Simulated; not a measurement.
# C: stress in a strained cell

Aim: deform C (xy engineering shear strain of -3 %) and compute stress, forces and field gradients with LAPW, PAW and all-electron datasets made for the crystal.

Program: an electronic-structure code. Level of theory: DFT PBE, scalar-relativistic. These are calculated values, not measurements.

### Step 1. Starting point

The structure is cubic, space group Fd-3m (No. 227). Conventional cell: a = 3.567 Å, b = 3.567 Å, c = 3.567 Å, α = 90.00°, β = 90.00°, γ = 90.00°. C (site symmetry -43m) has 4 C at 1.54 Å in its first shell of neighbours.

As a file:

```
CELL_PARAMETERS angstrom
0.00000 1.78340 1.78340
1.78340 0.00000 1.78340
1.78340 1.78340 0.00000
ATOMIC_POSITIONS crystal
C 0.50000 0.50000 0.50000
C 0.75000 0.75000 0.75000
```

Atoms are numbered in the order of the input: C1, C2.

### Step 2. After the deformation

Space group Fd-3m before, Imma after.

### Step 3. All-electron LAPW

Contents of input.yaml:

```yaml
crystal:
  lattice:
    - [-0.026751, 1.7834, 1.7834]
    - [1.7834, -0.026751, 1.7834]
    - [1.756649, 1.756649, 0.0]
  atoms:
    - { symbol: C, position: [0.5, 0.5, 0.5] }
    - { symbol: C, position: [0.75, 0.75, 0.75] }
kpoints:
  mp_grid: { grid: [20, 20, 20] }
scf:
  occupations: { method: fermi_dirac, width: 0.08 }
hamiltonian:
  xc: pbe
  pseudopotentials: { kind: all_electron, lapw: { basis_error: 0.0005 } }
output:
  forces: true
  stress: true
  eigenvalues: true
```

On the command line:

```bash
$ dft run input.yaml --threads 1 --pin off --max-ram 2048MiB --backend cpu --events-out ev --progress --plain --runs-dir out
```

Output (excerpt; [...] marks lines left out):

```text
LAPW: plane waves up to 11.440 Å⁻¹, error target 5.0e-4 eV per atom; small_component_spin mean_spin; C in spheres of 0.765 Å, 6 of its electrons in bands, Dirac shells []
[...]
Pseudopotentials: kind: all_electron
Pseudopotential: C, LAPW, valence charge 6, Koelling and Harmon's equation, gaussian nucleus
Functional definition: PBE
[...]
Crystal: 2 atoms, lattice volume = 11.342 Å³
Basis set: ecut = 498.64115312768433 eV, 291 PW (Γ), exchange–correlation at level 2
Bands: 10, of which v1, the nominal top of the filled ones, is band 6 counted from 1 (5 counted from 0)
Symmetry: 8 space group operations
Space group: Imma (ITA 74), of the structure as read, at distance tolerance 2.2e-5 Å
k-points: 1166 of 8000
[...]
SCF iter   1: F=—  HF=-2074.062138 eV  |F-HF|=—  |Δ(HF+E_count)|=         —  Δρ=1.35e-1  dr2=1.49e0  ethr=1.24e-2  ⟨swp⟩=2.0  Hψ=86238  notcnv=0
[...]
the basis was enlarged: its passes take 69.8 KiB over the memory plan, 1 of 1 planned eigensolver slots
SCF iter   5: F=-2073.449807 eV  HF=-2073.449807 eV  |F-HF|=6.11e-8  |Δ(HF+E_count)|=   6.05e-6  Δρ=3.27e-5  dr2=3.78e-8  ethr=2.35e-8  ⟨swp⟩=3.0  Hψ=30265  notcnv=0
[...]
SCF converged after 5 iterations
Free energy (F): -2073.449807 eV
[...]
E sigma→0 (E₀):  -2073.449807 eV
Fermi energy:    15.652004 eV
[...]
--- Forces (eV/Å), atoms counted from 1 ---
  atom   1  C      0.00000000    -0.00000000    -0.08828549
  atom   2  C      0.00000000     0.00000000     0.08828549
[...]
--- Stress (GPa, compression-positive) ---
        2.391089      17.024006      -0.000000
       17.024006       2.391089      -0.000000
       -0.000000      -0.000000       1.856255
  P = ⅓ Tr σ = 2.2128 GPa (22.128 kbar)
--- Band table (eV; the first three rows and the last of 1166) ---
  k-point 0: bands = ["-252.1632", "-252.1513", "-7.8437", "13.6146", "13.6313", "13.6407", "18.7802", "19.1803", "19.6919", "27.0387"]
[...]
```

Wall time 65 s (1 thread of Arm Neoverse V1, shared host); peak memory 1.1 GiB.

This run gives: pressure 2.21 GPa; gap on the k mesh 4.04 eV; largest force 0.088 eV/Å.

### Step 4. Frozen-core PAW

input.yaml, as its differences from that of step 3:

```diff
@@ -14,3 +14,3 @@
   xc: pbe
-  pseudopotentials: { kind: all_electron, lapw: { basis_error: 0.0005 } }
+  pseudopotentials: { kind: paw }
 output:
@@ -19 +19,2 @@
   eigenvalues: true
+  efg: { contact_densities: true }
```

On the command line:

```bash
$ dft run input.yaml --threads 1 --pin off --max-ram 2048MiB --backend cpu --events-out ev --progress --plain --runs-dir out
```

Output (excerpt; [...] marks lines left out):

```text
[...]
Pseudopotentials: kind: paw
Pseudopotential: C, paw, valence charge 4, recommended cutoff 420 eV (normal)
[... 1 set-up line as earlier in the session ...]
[...]
Crystal: 2 atoms, lattice volume = 11.342 Å³
Basis set: ecut = 420 eV, 225 PW (Γ), exchange–correlation on 36×36×36 points (8 copies of the dense FFT grid, shifted against one another)
Bands: 8, of which v1, the nominal top of the filled ones, is band 4 counted from 1 (3 counted from 0)
[... 2 set-up lines as earlier in the session ...]
k-points: 1166 of 8000
[...]
SCF iter   1: F=—  HF=-501.597272 eV  |F-HF|=—  |Δ(HF+E_count)|=         —  Δρ=1.83e-3  dr2=9.43e-5  ethr=1.77e-3  ⟨swp⟩=4.6  Hψ=60145  notcnv=0
[...]
SCF iter   6: F=-501.597452 eV  HF=-501.597452 eV  |F-HF|=2.38e-11  |Δ(HF+E_count)|=   1.45e-9  Δρ=1.51e-6  dr2=1.13e-10  ethr=5.69e-11  ⟨swp⟩=1.0  Hψ=28025  notcnv=0
[...]
E sigma→0 (E₀):  -501.597452 eV
Fermi energy:    15.339177 eV
[...]
--- Forces (eV/Å), atoms counted from 1 ---
  atom   1  C      0.00000000    -0.00000000    -0.08796441
  atom   2  C      0.00000000     0.00000000     0.08796441
[...]
--- Stress (GPa, compression-positive) ---
        2.409090      16.996281       0.000000
       16.996281       2.409090      -0.000000
        0.000000      -0.000000       1.877750
  P = ⅓ Tr σ = 2.2320 GPa (22.320 kbar)
--- PAW observables at the nuclei: V_zz in 10²¹ V/m², potentials from the cell's mean, atoms counted from 1 ---
  atom   1  C  V_zz =    -0.310836   η = 0.9687   by run symmetry: allowed
            electrostatic potential = -419.195060 V   contact ρ = 866.319075 e/Å³
  atom   2  C  V_zz =    -0.310836   η = 0.9687   by run symmetry: allowed
            electrostatic potential = -419.195060 V   contact ρ = 866.319075 e/Å³
--- Band table (eV; the first three rows and the last of 1166) ---
  k-point 0: bands = ["-8.1649", "13.3026", "13.3184", "13.3294", "18.4626", "18.8618", "19.3752", "26.6668"]
[...]
```

Run time: 8.2 s. Hardware: 1 thread of Arm Neoverse V1, shared host; peak memory 0.4 GiB.

This run gives: pressure 2.23 GPa; gap on the k mesh 4.03 eV; largest force 0.088 eV/Å; Vzz C1 -0.31 (η = 0.97) (10²¹ V/m²).

### Step 5. Datasets made for this crystal

input.yaml, as its differences from that of step 4:

```diff
@@ -14,3 +14,3 @@
   xc: pbe
-  pseudopotentials: { kind: paw }
+  pseudopotentials: { kind: all_electron, datasets: crystal }
 output:
```

On the command line:

```bash
$ dft run input.yaml --threads 1 --pin off --max-ram 2048MiB --backend cpu --events-out ev --progress --plain --runs-dir out
```

Output (excerpt; [...] marks lines left out):

```text
[...]
[... 1 set-up line as earlier in the session ...]
Pseudopotential: C, paw, valence charge 4, recommended cutoff 560 eV (normal), Koelling and Harmon's equation, gaussian nucleus
[... 1 set-up line as earlier in the session ...]
[...]
Crystal: 2 atoms, lattice volume = 11.342 Å³
Basis set: ecut = 560 eV, 335 PW (Γ), exchange–correlation on 40×40×40 points (8 copies of the dense FFT grid, shifted against one another)
Bands: 8, of which v1, the nominal top of the filled ones, is band 4 counted from 1 (3 counted from 0)
[... 2 set-up lines as earlier in the session ...]
k-points: 1166 of 8000
[...]
SCF iter   1: F=—  HF=-2073.876100 eV  |F-HF|=—  |Δ(HF+E_count)|=         —  Δρ=1.47e-1  dr2=1.67e0  ethr=2.04e-2  ⟨swp⟩=2.0  Hψ=56497  notcnv=0
[...]
  The terms above E_closure are by the made datasets' own strengths, without shells solved beside the bands.
--- Forces (eV/Å), atoms counted from 1 ---
  atom   1  C      0.00000000    -0.00000000    -0.08811139
  atom   2  C      0.00000000     0.00000000     0.08811139
[...]
--- Stress (GPa, compression-positive) ---
        2.390116      17.022147       0.000000
       17.022147       2.390116      -0.000000
        0.000000      -0.000000       1.855189
  P = ⅓ Tr σ = 2.2118 GPa (22.118 kbar)
--- PAW observables at the nuclei: V_zz in 10²¹ V/m², potentials from the cell's mean, atoms counted from 1 ---
  atom   1  C  V_zz =    -0.313203   η = 0.9714   by run symmetry: allowed
            electrostatic potential = -419.226271 V   contact ρ = 866.461831 e/Å³
  atom   2  C  V_zz =    -0.313203   η = 0.9714   by run symmetry: allowed
            electrostatic potential = -419.226271 V   contact ρ = 866.461831 e/Å³
--- Band table (eV; the first three rows and the last of 1166) ---
  k-point 0: bands = ["-7.8437", "13.6146", "13.6313", "13.6406", "18.7802", "19.1803"]
[...]
```

It took 44 s on 1 thread of Arm Neoverse V1, shared host; peak memory 0.89 GiB.

Read from it: pressure 2.21 GPa; gap on the k mesh 4.04 eV; largest force 0.088 eV/Å; Vzz C1 -0.31 (η = 0.97) (10²¹ V/m²).

### Step 6. Stress and forces compared

Stress (GPa, compression positive):

```
          method    xx    yy    zz    yz    xz     xy
            LAPW  2.39  2.39  1.86  0.00  0.00  17.02
             PAW  2.41  2.41  1.88  0.00  0.00  17.00
crystal datasets  2.39  2.39  1.86  0.00  0.00  17.02
```

Forces (eV/Å):

```
atom  LAPW x  LAPW y  LAPW z  PAW x  PAW y   PAW z  crystal datasets x  crystal datasets y  crystal datasets z
  C1   0.000   0.000  -0.088  0.000  0.000  -0.088               0.000               0.000              -0.088
  C2   0.000   0.000   0.088  0.000  0.000   0.088               0.000               0.000               0.088
```

| method | pressure (GPa) | gap on the k mesh (eV) | largest force (eV/Å) | Vzz C1 (10²¹ V/m²) | SCF cycles, by the record's count | time |
| --- | --- | --- | --- | --- | --- | --- |
| LAPW | 2.21 | 4.04 | 0.088 | – | 5 | 65 s |
| PAW | 2.23 | 4.03 | 0.088 | -0.31 | 6 | 8.2 s |
| crystal datasets | 2.21 | 4.04 | 0.088 | -0.31 | 6 | 44 s |

### Step 7. Summary of results

| quantity | value |
| --- | --- |
| pressure | LAPW 2.21, PAW 2.23, crystal datasets 2.21 GPa |
| largest shear or deviatoric stress (LAPW) | 17.02 GPa |

**Reading.** The largest part of the stress beyond the pressure is 17.02 GPa in size, in the xy component; the atoms are carried along and not relaxed. No run of the undeformed cell stands beside it, so pressure and stress hold what the given cell had before the change, as far as its symmetry allows. PAW: stress within 0.03 GPa of LAPW, forces within 1 meV/Å. Crystal datasets: stress within 0.01 GPa of LAPW, forces within 1 meV/Å.
